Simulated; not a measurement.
Program: an electronic-structure code.

input.yaml

```yaml
crystal:
  lattice:
    - [7.8584, 0.0, 0.0]
    - [0.0, 9.712, 0.0]
    - [0.0, 0.0, 16.671312]
  atoms:
    - { symbol: La, position: [0.0, 0.0, 0.0599833], spin: 0.34 }
    - { symbol: La, position: [0.0, 0.5, 0.0599833], spin: 0.35 }
    - { symbol: I, position: [0.25, 0.25, 0.1280201] }
    - { symbol: I, position: [0.49725406, 0.75613659, 0.18784919] }
    - { symbol: La, position: [0.24996078, -0.02882704, 0.30508194], spin: 0.07 }
    - { symbol: La, position: [0.25064509, 0.49690246, 0.25101247], spin: 0.11 }
    - { symbol: I, position: [0.50665976, 0.26553867, 0.33479473] }
    - { symbol: I, position: [0.24182738, 0.67993786, 0.40236443] }
    - { symbol: La, position: [0.5, 0.0, 0.0599833], spin: 0.28 }
    - { symbol: La, position: [0.5, 0.5, 0.0599833], spin: 0.32 }
    - { symbol: I, position: [0.75, 0.25, 0.1280201] }
    - { symbol: I, position: [1.00119439, 0.75690163, 0.18898054] }
    - { symbol: La, position: [0.75113933, 0.00618852, 0.2613337], spin: 0.15 }
    - { symbol: La, position: [0.74767885, 0.51079367, 0.25769026] }
    - { symbol: I, position: [0.99411617, 0.26488061, 0.33427861] }
    - { symbol: I, position: [0.74202064, 0.76412626, 0.39202704] }
    - { symbol: I, position: [0.25095733, 0.04438438, 0.48224277] }
magnetization:
  spin_polarized: true
basis:
  ecutwfc: 90.0
kpoints:
  mp_grid: { grid: [2, 1, 1] }
hamiltonian:
  xc: pbe
  dispersion: d3bj
scf:
  occupations: { method: gaussian, width: 0.02 }
  lower_state_search: "off"
  max_iter: 73
neb:
  images: 5
  f_tol: 0.05
  initial_path: idpp
  max_iterations: 7
  optimiser: fire
  constraints: [{ sites: [0, 1, 2, 8, 9, 10] }]
  final_atoms:
    - { symbol: La, position: [0.0, 0.0, 0.0599833] }
    - { symbol: La, position: [0.0, 0.5, 0.0599833] }
    - { symbol: I, position: [0.25, 0.25, 0.1280201] }
    - { symbol: I, position: [0.50119439, 0.75690163, 0.18898054] }
    - { symbol: La, position: [0.25113933, 0.00618852, 0.2613337] }
    - { symbol: La, position: [0.24767885, 0.51079367, 0.25769026] }
    - { symbol: I, position: [0.49411617, 0.26488061, 0.33427861] }
    - { symbol: I, position: [0.24202064, 0.76412626, 0.39202704] }
    - { symbol: La, position: [0.5, 0.0, 0.0599833] }
    - { symbol: La, position: [0.5, 0.5, 0.0599833] }
    - { symbol: I, position: [0.75, 0.25, 0.1280201] }
    - { symbol: I, position: [0.99725406, 0.75613659, 0.18784919] }
    - { symbol: La, position: [0.74996078, -0.02882704, 0.30508194] }
    - { symbol: La, position: [0.75064509, 0.49690246, 0.25101247] }
    - { symbol: I, position: [1.00665976, 0.26553867, 0.33479473] }
    - { symbol: I, position: [0.74182738, 0.67993786, 0.40236443] }
    - { symbol: I, position: [0.75095733, 0.04438438, 0.48224277] }
  order_check: false
```

Command:

```bash
$ dft run input.yaml --threads 4 --pin off --max-ram 10240MiB --backend cpu --events-out ev --progress --plain --runs-dir out
```

Does this input run?

The run did not converge.

```
[...]
Error: did not converge after 73 iterations: dr2 = 7.00e-7 (threshold 1.00e-7), under the density mixer `msr1`, which `scf.mixing.algorithm: auto` chose by the deck's other keys (type `scf.mixing.algorithm: msr1` to keep it); raise `scf.max_iter`, which need not help a stalled SCF, or adjust the mixing (`scf.mixing`) or, under a smearing, its width (`scf.occupations.width`, in either direction: another width is another result); this run sums exchange and correlation on more points than the …
```

Time and hardware: the PBE-D3(BJ) path search behind this (17 atoms in its input) lasted 47 s of wall time on 4 threads of Intel Xeon Platinum 8259CL (Skylake/Cascade Lake), with a peak memory of 1.1 GiB. The host was shared, and the program was a development build.
